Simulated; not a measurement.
# BClH6NSi2 radical: a spread of methods and bases, part 2 of 2

Gaussian basis; the settings change from run to run.

## (7) PBE/def2-TZVP

Options: atoms shaken by 0.15 Å, D3(BJ) dispersion.

Contents of in.yaml:

```yaml
crystal:
  periodic: [false, false, false]
  atoms:
    - {symbol: B, position_ang: [0.561955, 1.363774, 0.955777]}
    - {symbol: N, position_ang: [0.207421, -0.063171, 0.529520]}
    - {symbol: Si, position_ang: [-0.251617, -1.512058, 1.423210]}
    - {symbol: Si, position_ang: [0.162224, 0.096716, -1.555087]}
    - {symbol: Cl, position_ang: [-1.813275, 0.453295, -1.959857]}
    - {symbol: H, position_ang: [1.294840, 1.936796, 0.386735]}
    - {symbol: H, position_ang: [0.431521, 0.914194, 2.197583]}
    - {symbol: H, position_ang: [-0.997879, -2.459898, 0.356135]}
    - {symbol: H, position_ang: [-1.196578, -1.388515, 2.240164]}
    - {symbol: H, position_ang: [1.054912, 0.977405, -2.054517]}
    - {symbol: H, position_ang: [0.344697, -1.095140, -1.833556]}
basis:
  gaussian: {orbitals: def2-TZVP}
magnetization: {spin_polarized: true, initial_magnetization: 1}
hamiltonian: {xc: {name: PBE}, dispersion: d3bj}
```

Run with:

```bash
$ dft run in.yaml --threads 2 --pin off --events-out ev --progress --plain --max-ram 32768MiB --backend cpu
```

What it wrote:

```text
Functional definition: PBE
  name "PBE"
  cite "Perdew, Burke & Ernzerhof, Phys. Rev. Lett. 77, 3865 (1996) doi:10.1103/PhysRevLett.77.3865"
  parent pbe
  parameter kappa = 0.804
  parameter beta = 0.06672455060314922
  exchange = pbe_x(kappa = kappa, mu = beta*pi^2/3)
  correlation = pbe_c(beta = beta)
1348 factors; their error is unknown
mean field evaluation 1: about -30511.7014 eV, gradient 5.2e1 eV
mean field evaluation 2: about -30412.9312 eV, gradient 1.2e2 eV
mean field evaluation 4: about -30523.7637 eV, gradient 1.0e1 eV
mean field evaluation 8: about -30524.3456 eV, gradient 3.0e-1 eV
mean field evaluation 16: about -30524.3268 eV, gradient 2.3e-3 eV
mean field -30524.32679423 eV, -1121.7483195561 hartree, gradient 3.4e-5 eV, S^2 0.753491; 0 other end points of the search recorded, 0 dependent functions left out
reference -30524.32684624 eV, -1121.7483214675 hartree; 32, 31 occupied and 177, 178 virtual orbitals, 1348 factors
Total energy: -30524.64697791 eV, -1121.7600860893 hartree
```

It took 6.5 s on 2 threads of AMD EPYC 7R13, shared host.

⟨S²⟩ 0.753.

## (8) B97/pcseg-2

Options: a point charge of -1.00 e beside it.

Contents of in.yaml:

```yaml
crystal:
  periodic: [false, false, false]
  atoms:
    - {symbol: B, position_ang: [0.604909, 1.191530, 0.969154]}
    - {symbol: N, position_ang: [0.213284, 0.025655, 0.267692]}
    - {symbol: Si, position_ang: [-0.204713, -1.422559, 1.174720]}
    - {symbol: Si, position_ang: [0.141157, 0.031544, -1.470225]}
    - {symbol: Cl, position_ang: [-1.796545, 0.268517, -2.101959]}
    - {symbol: H, position_ang: [0.878206, 2.187855, 0.363490]}
    - {symbol: H, position_ang: [0.661101, 1.164536, 2.166618]}
    - {symbol: H, position_ang: [-0.955252, -2.329647, 0.261500]}
    - {symbol: H, position_ang: [-1.020135, -1.051758, 2.361610]}
    - {symbol: H, position_ang: [0.940600, 1.156103, -1.992590]}
    - {symbol: H, position_ang: [0.602888, -1.278777, -1.979413]}
basis:
  gaussian: {orbitals: pcseg-2, point_charges: [{charge: -1.00, position_ang: [5.134, -0.355, 0.884]}]}
magnetization: {spin_polarized: true, initial_magnetization: 1}
hamiltonian: {xc: {name: B97}}
output: {forces: true}
```

Same command.

What it wrote, shortened:

```text
Functional definition: B97
  name "B97"
  cite "Becke, J. Chem. Phys. 107, 8554 (1997) doi:10.1063/1.475007"
[...]
      + integral(e_c_pw_opposite_spin*poly(b97_u_opposite, cos0, cos1, cos2))
1481 factors; their error is unknown
[...]
mean field -30541.69244026 eV, -1122.3864952769 hartree, gradient 5.6e-5 eV, S^2 0.751646; 0 other end points of the search recorded, 0 dependent functions left out
[...]
reference -30541.69248264 eV, -1122.3864968342 hartree; 32, 31 occupied and 214, 215 virtual orbitals, 1481 factors
Total energy: -30541.69248264 eV, -1122.3864968342 hartree
Atom 0 at     0.604909     1.191530     0.969154 Å, force     0.357155     0.219687     0.207671 eV/Å
Atom 1 at     0.213284     0.025655     0.267692 Å, force    -0.314797    -0.181199    -0.152824 eV/Å
Atom 2 at    -0.204713    -1.422559     1.174720 Å, force     0.270040    -0.080778     0.097959 eV/Å
Atom 3 at     0.141157     0.031544    -1.470225 Å, force     0.822318    -0.084268     0.208378 eV/Å
Atom 4 at    -1.796545     0.268517    -2.101959 Å, force    -0.506129     0.073693    -0.220238 eV/Å
Atom 5 at     0.878206     2.187855     0.363490 Å, force    -0.081023    -0.014834     0.041909 eV/Å
Atom 6 at     0.661101     1.164536     2.166618 Å, force    -0.070623     0.044106    -0.067401 eV/Å
Atom 7 at    -0.955252    -2.329647     0.261500 Å, force    -0.093725    -0.003172    -0.002579 eV/Å
Atom 8 at    -1.020135    -1.051758     2.361610 Å, force    -0.096315     0.000567    -0.003129 eV/Å
Atom 9 at     0.940600     1.156103    -1.992590 Å, force    -0.101448    -0.031913    -0.039496 eV/Å
Atom 10 at     0.602888    -1.278777    -1.979413 Å, force    -0.089469     0.052680    -0.043209 eV/Å
Dipole moment:     0.517595    -0.138572     0.116368 e Å
```

Run time: 24 s. Hardware: 2 threads of AMD EPYC 7R13, shared host; peak memory 1.1 GiB.

Largest force 0.852 eV/Å, dipole 2.63 D, ⟨S²⟩ 0.752.

## (9) CAM-B3LYP/def2-mTZVP

Options: high accuracy.

Changes to in.yaml since step 8:

```diff
@@ -15,5 +15,6 @@
 basis:
-  gaussian: {orbitals: pcseg-2, point_charges: [{charge: -1.00, position_ang: [5.134, -0.355, 0.884]}]}
+  gaussian: {orbitals: def2-mTZVP}
 magnetization: {spin_polarized: true, initial_magnetization: 1}
-hamiltonian: {xc: {name: B97}}
+hamiltonian: {xc: {name: CAM-B3LYP}}
+accuracy: high
 output: {forces: true}
```

The command is unchanged.

What it wrote:

```text
Functional definition: CAM-B3LYP
  name "CAM-B3LYP"
  cite "Yanai, Tew & Handy, Chem. Phys. Lett. 393, 51 (2004) doi:10.1016/j.cplett.2004.06.011"
  cite "Iikura, Tsuneda, Yanai & Hirao, J. Chem. Phys. 115, 3540 (2001) doi:10.1063/1.1383587"
  cite "Becke, Phys. Rev. A 38, 3098 (1988) doi:10.1103/PhysRevA.38.3098"
  cite "Lee, Yang & Parr, Phys. Rev. B 37, 785 (1988) doi:10.1103/PhysRevB.37.785"
  cite "Vosko, Wilk & Nusair, Can. J. Phys. 58, 1200 (1980) doi:10.1139/p80-159"
  parameter alpha = 0.19
  parameter beta = 0.46
  parameter omega = 0.33/bohr
  parameter ac = 0.81
  # Exact exchange under (alpha + beta erf(omega r))/r, Becke's under what is left of 1/r.
  exchange = (1 - alpha - beta)*b88_x + beta*b88_x_sr(omega) + alpha*exact_x + beta*exact_x_lr(omega)
  correlation = (1 - ac)*vwn5_c + ac*lyp_c
2516 factors; integrals over basis functions are off by at most 1.3e-8 eV
575 factors; integrals over basis functions are off by at most 2.3e-9 eV
mean field evaluation 1: about -30538.2969 eV, gradient 3.9e1 eV
mean field evaluation 2: about -30533.1863 eV, gradient 5.0e1 eV
mean field evaluation 4: about -30544.0630 eV, gradient 1.9e0 eV
mean field evaluation 8: about -30544.0781 eV, gradient 7.4e-2 eV
mean field evaluation 16: about -30544.0782 eV, gradient 1.3e-4 eV
mean field -30544.07823635 eV, -1122.4741716661 hartree, gradient 5.4e-8 eV, S^2 0.751197; 0 other end points of the search recorded, 0 dependent functions left out
the calculation of the forces begins
reference -30544.07826001 eV, -1122.4741725353 hartree; 32, 31 occupied and 90, 91 virtual orbitals, 2516 factors
Total energy: -30544.07826001 eV, -1122.4741725353 hartree
Atom 0 at     0.604909     1.191530     0.969154 Å, force     0.043597     0.103819     0.079264 eV/Å
Atom 1 at     0.213284     0.025655     0.267692 Å, force     0.049982     0.143458     0.013609 eV/Å
Atom 2 at    -0.204713    -1.422559     1.174720 Å, force    -0.154313    -0.217993     0.161934 eV/Å
Atom 3 at     0.141157     0.031544    -1.470225 Å, force     0.397672    -0.041794    -0.153285 eV/Å
Atom 4 at    -1.796545     0.268517    -2.101959 Å, force    -0.269905     0.042537    -0.125682 eV/Å
Atom 5 at     0.878206     2.187855     0.363490 Å, force    -0.033463    -0.130397     0.117276 eV/Å
Atom 6 at     0.661101     1.164536     2.166618 Å, force    -0.001190     0.033288    -0.179648 eV/Å
Atom 7 at    -0.955252    -2.329647     0.261500 Å, force     0.056196     0.077475     0.093452 eV/Å
Atom 8 at    -1.020135    -1.051758     2.361610 Å, force     0.059340    -0.038580    -0.100319 eV/Å
Atom 9 at     0.940600     1.156103    -1.992590 Å, force    -0.094908    -0.126093     0.046461 eV/Å
Atom 10 at     0.602888    -1.278777    -1.979413 Å, force    -0.053008     0.154280     0.046939 eV/Å
Dipole moment:     0.255105    -0.167997     0.071568 e Å
```

It took 21 s on 2 threads of AMD EPYC 7R13, shared host; peak memory 0.97 GiB.

Largest force 0.428 eV/Å, dipole 1.51 D, ⟨S²⟩ 0.751.

## (10) wB97X-V/def2-TZVPP

Options: atoms shaken by 0.08 Å, the search for lower states set to off.

Contents of in.yaml:

```yaml
crystal:
  periodic: [false, false, false]
  atoms:
    - {symbol: B, position_ang: [0.690883, 1.124492, 1.047418]}
    - {symbol: N, position_ang: [0.331428, -0.000182, 0.166289]}
    - {symbol: Si, position_ang: [-0.156239, -1.345984, 1.038180]}
    - {symbol: Si, position_ang: [0.093522, 0.109749, -1.536180]}
    - {symbol: Cl, position_ang: [-1.865305, 0.240141, -2.151678]}
    - {symbol: H, position_ang: [0.819280, 2.105742, 0.358154]}
    - {symbol: H, position_ang: [0.584022, 1.132417, 2.301243]}
    - {symbol: H, position_ang: [-0.914863, -2.313725, 0.318257]}
    - {symbol: H, position_ang: [-1.048030, -1.094647, 2.354325]}
    - {symbol: H, position_ang: [0.875182, 1.166202, -1.966882]}
    - {symbol: H, position_ang: [0.708597, -1.367344, -2.062248]}
basis:
  gaussian: {orbitals: def2-TZVPP}
magnetization: {spin_polarized: true, initial_magnetization: 1}
hamiltonian: {xc: {name: wB97X-V}}
scf: {lower_state_search: off}
```

Run with:

```bash
$ dft run in.yaml --threads 2 --pin off --events-out ev --progress --plain --max-ram 32768MiB --backend cuda --devices 0, --max-vram 18GiB
```

What it wrote, shortened:

```text
Functional definition: wB97X-V
  name "wB97X-V"
  cite "Mardirossian & Head-Gordon, Phys. Chem. Chem. Phys. 16, 9904 (2014) doi:10.1039/C3CP54374A"
  cite "Becke, J. Chem. Phys. 107, 8554 (1997) doi:10.1063/1.475007"
  cite "Vydrov & Van Voorhis, J. Chem. Phys. 133, 244103 (2010) doi:10.1063/1.3521275"
[...]
      + integral(e_c_pw_opposite_spin*poly(b97_u_opposite, cos0, cos1)) + vv10(b, c)
[...]
1570 factors; their error is unknown
346 factors; integrals over basis functions are off by at most 2.0e-5 eV
[...]
mean field -30539.44014965 eV, -1122.3037251237 hartree, gradient 6.3e-6 eV, S^2 0.751681; 0 other end points of the search recorded, 0 dependent functions left out
reference -30539.44014777 eV, -1122.3037250546 hartree; 32, 31 occupied and 240, 241 virtual orbitals, 1570 factors
Total energy: -30539.44014777 eV, -1122.3037250546 hartree
Checks for a lower state left out: stability, starts, cluster_reference, orbital_swaps, neighbouring_geometries, increment
```

Run time: 9 s. Hardware: 1 × H100 (card shared with other runs) with 2 threads of AMD EPYC 7R13, shared host; peak host memory 0.91 GiB.

⟨S²⟩ 0.752.

## (11) The runs in one table

```tsv
level	charge	multiplicity	geometry	functions	energy (eV)	time
B3LYP/6-31G	0	2	relaxed	69	-30540.909	3.6 s
r2SCAN0/pcseg-2	0	2	shaken	246	-30541.421	17 s
HSE06/6-31++G**	0	2	relaxed	143	-30528.088	7 s
RPA/aug-pcseg-2	-1	1	relaxed	380	-30523.404	15 s
B3LYP5/6-31++G**	0	2	relaxed	143	-30537.603	7.5 s
PBE/def2-TZVP	0	2	shaken	209	-30524.647	6.5 s
B97/pcseg-2	0	2	relaxed, point charge	246	-30541.692	24 s
CAM-B3LYP/def2-mTZVP	0	2	relaxed	122	-30544.078	21 s
wB97X-V/def2-TZVPP	0	2	shaken	272	-30539.440	9 s
```

## (12) Outcome

What follows sums up all 2 parts.

| quantity | value |
| --- | --- |
| runs | 9 |
| quickest | B3LYP/6-31G, 3.6 s |
| slowest | B97/pcseg-2, 24 s |
| spread of total energies, same state and geometry | 16.0 eV |
| dipole, same state and geometry | 1.51 to 2.02 D |

In words: B97/pcseg-2 took 7 times as long as B3LYP/6-31G. The jobs differ in tasks and options as well as level. Total energies at one charge and spin differ by 16 eV between levels, so only differences within one level mean anything. At the PBE0-D4/def2-TZVP geometry and in the same state, the sound runs without point charges leave forces up to 2.56 eV/Å (B3LYP/6-31G), against 4.4 eV/Å where the atoms were moved.
